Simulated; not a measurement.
# CH11B2GaSi2: a spread of methods and bases, part 2 of 2

Gaussian basis; the settings change from run to run. Earlier steps stand in the parts before.

### Step 8. r2SCAN0/aug-cc-pVDZ

Options: a grid of angular degree 23, D4 dispersion.

File in.yaml:

```yaml
crystal:
  periodic: [false, false, false]
  atoms:
    - {symbol: C, position_ang: [0.616543, 0.329181, 2.220978]}
    - {symbol: B, position_ang: [1.273824, 0.302367, 0.844100]}
    - {symbol: B, position_ang: [1.820050, 0.126717, -0.565516]}
    - {symbol: Si, position_ang: [0.934112, -1.550554, -1.234344]}
    - {symbol: Ga, position_ang: [-0.122745, 0.910519, -1.227597]}
    - {symbol: Si, position_ang: [-2.232597, 0.688430, -0.076007]}
    - {symbol: H, position_ang: [-0.145861, -0.457506, 2.267986]}
    - {symbol: H, position_ang: [1.346978, 0.123097, 3.008568]}
    - {symbol: H, position_ang: [0.117806, 1.277243, 2.438413]}
    - {symbol: H, position_ang: [2.713179, 0.579266, -1.210956]}
    - {symbol: H, position_ang: [0.357390, -2.482430, -0.230451]}
    - {symbol: H, position_ang: [-0.328000, -1.113328, -2.012882]}
    - {symbol: H, position_ang: [1.737733, -2.291183, -2.237823]}
    - {symbol: H, position_ang: [0.014406, 1.629268, -2.611748]}
    - {symbol: H, position_ang: [-3.413781, 0.735201, -0.981042]}
    - {symbol: H, position_ang: [-2.297276, -0.592943, 0.685700]}
    - {symbol: H, position_ang: [-2.391780, 1.786655, 0.922622]}
basis:
  gaussian: {orbitals: aug-cc-pVDZ, final_grid: {core_spheres: 8, valence_spheres: 7, degree: 23}}
hamiltonian: {xc: {name: r2SCAN0}, dispersion: d4}
```

Started as:

```sh
$ dft run in.yaml --threads 2 --pin off --events-out ev --progress --plain --max-ram 22528MiB --backend cpu
```

Log:

```text
Functional definition: r2SCAN0
  name "r2SCAN0"
  cite "Bursch, Neugebauer, Ehlert & Grimme, J. Chem. Phys. 156, 134105 (2022) doi:10.1063/5.0086040"
  cite "Furness, Kaplan, Ning, Perdew & Sun, J. Phys. Chem. Lett. 11, 8208 (2020) doi:10.1021/acs.jpclett.0c02405"
  cite "Furness, Kaplan, Ning, Perdew & Sun, J. Phys. Chem. Lett. 11, 9248 (2020) doi:10.1021/acs.jpclett.0c03077"
  parent r2scan
  parameter a = 0.25
  parameter k0 = 0.174
  parameter k1 = 0.065
  parameter a1 = 4.9479
  exchange = (1 - a)*r2scan_x(k0 = k0, k1 = k1, a1 = a1) + a*exact_x
  correlation = r2scan_c
2539 factors; their error is unknown
mean field evaluation 1: about -70686.5005 eV, gradient 5.6e1 eV
mean field evaluation 2: about -70685.2372 eV, gradient 5.5e1 eV
mean field evaluation 4: about -70695.4990 eV, gradient 3.3e0 eV
mean field evaluation 8: about -70695.5389 eV, gradient 6.2e-2 eV
mean field evaluation 16: about -70695.8852 eV, gradient 6.3e-5 eV
mean field -70695.88519192 eV, -2598.0258614112 hartree, gradient 2.3e-5 eV, S^2 0.000000; 0 other end points of the search recorded, 0 dependent functions left out
reference -70695.88523391 eV, -2598.0258629540 hartree; 43, 43 occupied and 215, 215 virtual orbitals, 2539 factors
Total energy: -70696.04607526 eV, -2598.0317737646 hartree
```

Wall time 12 s (2 threads of AMD EPYC 7R13, shared host); peak memory 1.1 GiB.

### Step 9. B3LYP5/x2c-TZVPPall

Set apart from the defaults: unrestricted orbitals, atoms shaken by 0.03 Å, finite nuclei, the search for lower states set to full.

File in.yaml:

```yaml
crystal:
  periodic: [false, false, false]
  atoms:
    - {symbol: C, position_ang: [0.638667, 0.305045, 2.222097]}
    - {symbol: B, position_ang: [1.230596, 0.317368, 0.854932]}
    - {symbol: B, position_ang: [1.841916, 0.111495, -0.534288]}
    - {symbol: Si, position_ang: [0.899923, -1.593513, -1.320310]}
    - {symbol: Ga, position_ang: [-0.092961, 0.927322, -1.210771]}
    - {symbol: Si, position_ang: [-2.199820, 0.683018, -0.095840]}
    - {symbol: H, position_ang: [-0.155082, -0.407096, 2.244946]}
    - {symbol: H, position_ang: [1.354219, 0.114267, 2.974193]}
    - {symbol: H, position_ang: [0.154279, 1.308056, 2.437785]}
    - {symbol: H, position_ang: [2.719500, 0.560471, -1.161826]}
    - {symbol: H, position_ang: [0.395309, -2.520553, -0.207000]}
    - {symbol: H, position_ang: [-0.382137, -1.120149, -2.008816]}
    - {symbol: H, position_ang: [1.754342, -2.344769, -2.234146]}
    - {symbol: H, position_ang: [-0.028290, 1.642733, -2.569421]}
    - {symbol: H, position_ang: [-3.404327, 0.717095, -1.029790]}
    - {symbol: H, position_ang: [-2.277029, -0.553961, 0.690611]}
    - {symbol: H, position_ang: [-2.373721, 1.772717, 0.906475]}
basis:
  gaussian: {orbitals: x2c-TZVPPall, nuclear_model: gaussian}
magnetization: {spin_polarized: true, initial_magnetization: 0}
hamiltonian: {xc: {name: B3LYP5}}
scf: {lower_state_search: full}
output: {forces: true}
```

Started as:

```sh
$ dft run in.yaml --threads 2 --pin off --events-out ev --progress --plain --max-ram 22528MiB --backend cuda --devices 0, --max-vram 18GiB
```

Log:

```text
Functional definition: B3LYP5
  name "B3LYP5"
  cite "Stephens, Devlin, Chabalowski & Frisch, J. Phys. Chem. 98, 11623 (1994) doi:10.1021/j100096a001"
  cite "Becke, Phys. Rev. A 38, 3098 (1988) doi:10.1103/PhysRevA.38.3098"
  cite "Lee, Yang & Parr, Phys. Rev. B 37, 785 (1988) doi:10.1103/PhysRevB.37.785"
  cite "Vosko, Wilk & Nusair, Can. J. Phys. 58, 1200 (1980) doi:10.1139/p80-159"
  parameter a0 = 0.2
  parameter ax = 0.72
  parameter ac = 0.81
  exchange = (1 - a0 - ax)*slater_x + ax*b88_x + a0*exact_x
  correlation = (1 - ac)*vwn5_c + ac*lyp_c
2173 factors; their error is unknown
mean field evaluation 1: about -71236.3193 eV, gradient 4.9e1 eV
mean field evaluation 2: about -71227.9729 eV, gradient 6.2e1 eV
mean field evaluation 4: about -71247.2343 eV, gradient 4.2e0 eV
mean field evaluation 8: about -71247.4688 eV, gradient 2.9e-1 eV
mean field evaluation 16: about -71247.4691 eV, gradient 4.4e-5 eV
mean field -71247.46908084 eV, -2618.2961954519 hartree, gradient 4.4e-5 eV, S^2 0.000000; 0 other end points of the search recorded, 0 dependent functions left out
the calculation of the forces begins
reference -71247.46943961 eV, -2618.2962086365 hartree; 43, 43 occupied and 336, 336 virtual orbitals, 2173 factors
Total energy: -71247.46943961 eV, -2618.2962086365 hartree
Relativity: scalar
Atom 0 at     0.638667     0.305045     2.222097 Å, force    -1.241212     2.289865    -0.094540 eV/Å
Atom 1 at     1.230596     0.317368     0.854932 Å, force     0.998861    -0.296748    -1.247836 eV/Å
Atom 2 at     1.841916     0.111495    -0.534288 Å, force    -0.848850    -0.544042     0.027026 eV/Å
Atom 3 at     0.899923    -1.593513    -1.320310 Å, force    -0.013184     0.133315     1.536256 eV/Å
Atom 4 at    -0.092961     0.927322    -1.210771 Å, force     0.020669     0.125100     0.304153 eV/Å
Atom 5 at    -2.199820     0.683018    -0.095840 Å, force    -0.777746     0.331316    -0.369451 eV/Å
Atom 6 at    -0.155082    -0.407096     2.244946 Å, force    -0.635241    -0.740403     0.242660 eV/Å
Atom 7 at     1.354219     0.114267     2.974193 Å, force     0.783403    -0.390724     0.923606 eV/Å
Atom 8 at     0.154279     1.308056     2.437785 Å, force     0.455822    -0.986138    -0.061143 eV/Å
Atom 9 at     2.719500     0.560471    -1.161826 Å, force     0.345630     0.193176    -0.182348 eV/Å
Atom 10 at     0.395309    -2.520553    -0.207000 Å, force     0.153608     0.422401    -0.719017 eV/Å
Atom 11 at    -0.382137    -1.120149    -2.008816 Å, force     0.159193    -0.257634    -0.141546 eV/Å
Atom 12 at     1.754342    -2.344769    -2.234146 Å, force     0.064214    -0.091903    -0.376640 eV/Å
Atom 13 at    -0.028290     1.642733    -2.569421 Å, force     0.084793     0.120555    -0.282210 eV/Å
Atom 14 at    -3.404327     0.717095    -1.029790 Å, force     0.484444    -0.010138     0.406872 eV/Å
Atom 15 at    -2.277029    -0.553961     0.690611 Å, force    -0.018567    -0.337798     0.118131 eV/Å
Atom 16 at    -2.373721     1.772717     0.906475 Å, force    -0.015836     0.039802    -0.083974 eV/Å
Dipole moment:     0.064236    -0.017947     0.360557 e Å
```

It took 5.5 s on 1 × H100 (card shared with other runs) with 2 threads of AMD EPYC 7R13, shared host; peak host memory 1.1 GiB.

Largest force 2.606 eV/Å, dipole 1.76 D, ⟨S²⟩ 0.000.

### Step 10. PBE-QIDH/def2-TZVP

File in.yaml:

```yaml
crystal:
  periodic: [false, false, false]
  atoms:
    - {symbol: C, position_ang: [0.616543, 0.329181, 2.220978]}
    - {symbol: B, position_ang: [1.273824, 0.302367, 0.844100]}
    - {symbol: B, position_ang: [1.820050, 0.126717, -0.565516]}
    - {symbol: Si, position_ang: [0.934112, -1.550554, -1.234344]}
    - {symbol: Ga, position_ang: [-0.122745, 0.910519, -1.227597]}
    - {symbol: Si, position_ang: [-2.232597, 0.688430, -0.076007]}
    - {symbol: H, position_ang: [-0.145861, -0.457506, 2.267986]}
    - {symbol: H, position_ang: [1.346978, 0.123097, 3.008568]}
    - {symbol: H, position_ang: [0.117806, 1.277243, 2.438413]}
    - {symbol: H, position_ang: [2.713179, 0.579266, -1.210956]}
    - {symbol: H, position_ang: [0.357390, -2.482430, -0.230451]}
    - {symbol: H, position_ang: [-0.328000, -1.113328, -2.012882]}
    - {symbol: H, position_ang: [1.737733, -2.291183, -2.237823]}
    - {symbol: H, position_ang: [0.014406, 1.629268, -2.611748]}
    - {symbol: H, position_ang: [-3.413781, 0.735201, -0.981042]}
    - {symbol: H, position_ang: [-2.297276, -0.592943, 0.685700]}
    - {symbol: H, position_ang: [-2.391780, 1.786655, 0.922622]}
basis:
  gaussian: {orbitals: def2-TZVP}
hamiltonian: {xc: {name: PBE-QIDH}}
output: {forces: true}
```

Same command.

Log:

```text
Functional definition: PBE-QIDH
  name "PBE-QIDH"
  cite "Brémond, Sancho-García, Pérez-Jiménez & Adamo, J. Chem. Phys. 141, 031101 (2014) doi:10.1063/1.4890314"
  cite "Perdew, Burke & Ernzerhof, Phys. Rev. Lett. 77, 3865 (1996) doi:10.1103/PhysRevLett.77.3865"
  parameter a = 3^(-1/3)
  parameter c = 1/3
  exchange = (1 - a)*pbe_x + a*exact_x
  correlation = (1 - c)*pbe_c + c*(mp2_os + mp2_ss)
1888 factors; integrals over basis functions are off by at most 1.2e-3 eV
mean field evaluation 1: about -70657.5521 eV, gradient 3.9e1 eV
mean field evaluation 2: about -70657.7180 eV, gradient 3.9e1 eV
mean field evaluation 4: about -70661.8960 eV, gradient 4.4e0 eV
mean field evaluation 8: about -70661.9410 eV, gradient 3.2e-1 eV
mean field evaluation 16: about -70661.9415 eV, gradient 5.6e-4 eV
mean field -70661.94145322 eV, -2596.7784520218 hartree, gradient 3.6e-6 eV, S^2 0.000000; 0 other end points of the search recorded, 0 dependent functions left out
22 core orbitals not correlated: weight in the atoms' cores, before any rotation towards them, 1.000 or more for the frozen orbitals, at most 0.000 for the correlated occupied ones
reference -70661.94147153 eV, -2596.7784526947 hartree; 21, 21 occupied and 238, 238 virtual orbitals, 1888 factors
second order -26.82991207 eV of doubles, -0.00000000 eV of singles
the calculation of the forces begins
Total energy: -70670.88477556 eV, -2597.1071130556 hartree
Atom 0 at     0.616543     0.329181     2.220978 Å, force    -0.097347    -0.008419     0.186811 eV/Å
Atom 1 at     1.273824     0.302367     0.844100 Å, force    -0.040740     0.028562    -0.134165 eV/Å
Atom 2 at     1.820050     0.126717    -0.565516 Å, force     0.006575     0.025204    -0.079971 eV/Å
Atom 3 at     0.934112    -1.550554    -1.234344 Å, force    -0.068093    -0.098174    -0.051994 eV/Å
Atom 4 at    -0.122745     0.910519    -1.227597 Å, force     0.078118    -0.058433     0.016535 eV/Å
Atom 5 at    -2.232597     0.688430    -0.076007 Å, force    -0.101767     0.007040     0.071869 eV/Å
Atom 6 at    -0.145861    -0.457506     2.267986 Å, force     0.095007     0.090550    -0.012220 eV/Å
Atom 7 at     1.346978     0.123097     3.008568 Å, force    -0.089881     0.027414    -0.116487 eV/Å
Atom 8 at     0.117806     1.277243     2.438413 Å, force     0.072315    -0.119645    -0.039549 eV/Å
Atom 9 at     2.713179     0.579266    -1.210956 Å, force    -0.080318    -0.030360     0.050110 eV/Å
Atom 10 at     0.357390    -2.482430    -0.230451 Å, force     0.058015     0.087557    -0.079461 eV/Å
Atom 11 at    -0.328000    -1.113328    -2.012882 Å, force     0.098466     0.010965     0.064463 eV/Å
Atom 12 at     1.737733    -2.291183    -2.237823 Å, force    -0.068046     0.076541     0.104380 eV/Å
Atom 13 at     0.014406     1.629268    -2.611748 Å, force    -0.005301    -0.049270     0.107480 eV/Å
Atom 14 at    -3.413781     0.735201    -0.981042 Å, force     0.116284    -0.004545     0.076033 eV/Å
Atom 15 at    -2.297276    -0.592943     0.685700 Å, force     0.011383     0.111337    -0.072757 eV/Å
Atom 16 at    -2.391780     1.786655     0.922622 Å, force     0.015331    -0.096324    -0.091076 eV/Å
Dipole moment:     0.026856    -0.017617     0.433769 e Å
```

Wall time 4.5 s (1 × H100 (card shared with other runs) with 2 threads of AMD EPYC 7R13, shared host); peak host memory 1.7 GiB.

Largest force 0.211 eV/Å, dipole 2.09 D.

### Step 11. The runs in one table

```
                level  charge  multiplicity               geometry  functions  energy (eV)   time
    wPBEh/def2-mTZVPP       1             2  relaxed, point charge        202   -70674.073   25 s
      PBEsol/def2-SVP       0             1                relaxed        165   -70585.726  3.1 s
   PBE-QIDH/def2-TZVP       0             1                 shaken        281   -70670.271  4.4 s
    B3LYP/aug-pcseg-2       0             1                relaxed        550   -70707.063   21 s
    B97M-V/def2-TZVPD       0             3                relaxed        350   -70686.092   10 s
rPW86-PBE/aug-pcseg-2       1             2                 shaken        550   -70732.374   29 s
  r2SCAN0/aug-cc-pVDZ       0             1                relaxed        258   -70696.046   12 s
  B3LYP5/x2c-TZVPPall       0             1                 shaken        379   -71247.469  5.5 s
   PBE-QIDH/def2-TZVP       0             1                relaxed        281   -70670.885  4.5 s
```

### Step 12. Outcome

The summary covers parts 1 to 2.

| quantity | value |
| --- | --- |
| runs | 9 |
| quickest | PBEsol/def2-SVP, 3.1 s |
| slowest | rPW86-PBE/aug-pcseg-2, 29 s |
| spread of total energies, same state and geometry | 121.3 eV |
| dipole, same state and geometry | 2.05 to 2.09 D |

**Reading.** rPW86-PBE/aug-pcseg-2 took 9 times as long as PBEsol/def2-SVP. The jobs differ in tasks and options as well as level. The totals spread over 121 eV; they can't be compared across methods or bases. At the PBE0-D4/def2-TZVP geometry and in the same state, runs without warnings or point charges leave forces up to 0.34 eV/Å (B3LYP/aug-pcseg-2), against 3.7 eV/Å where the atoms were moved.
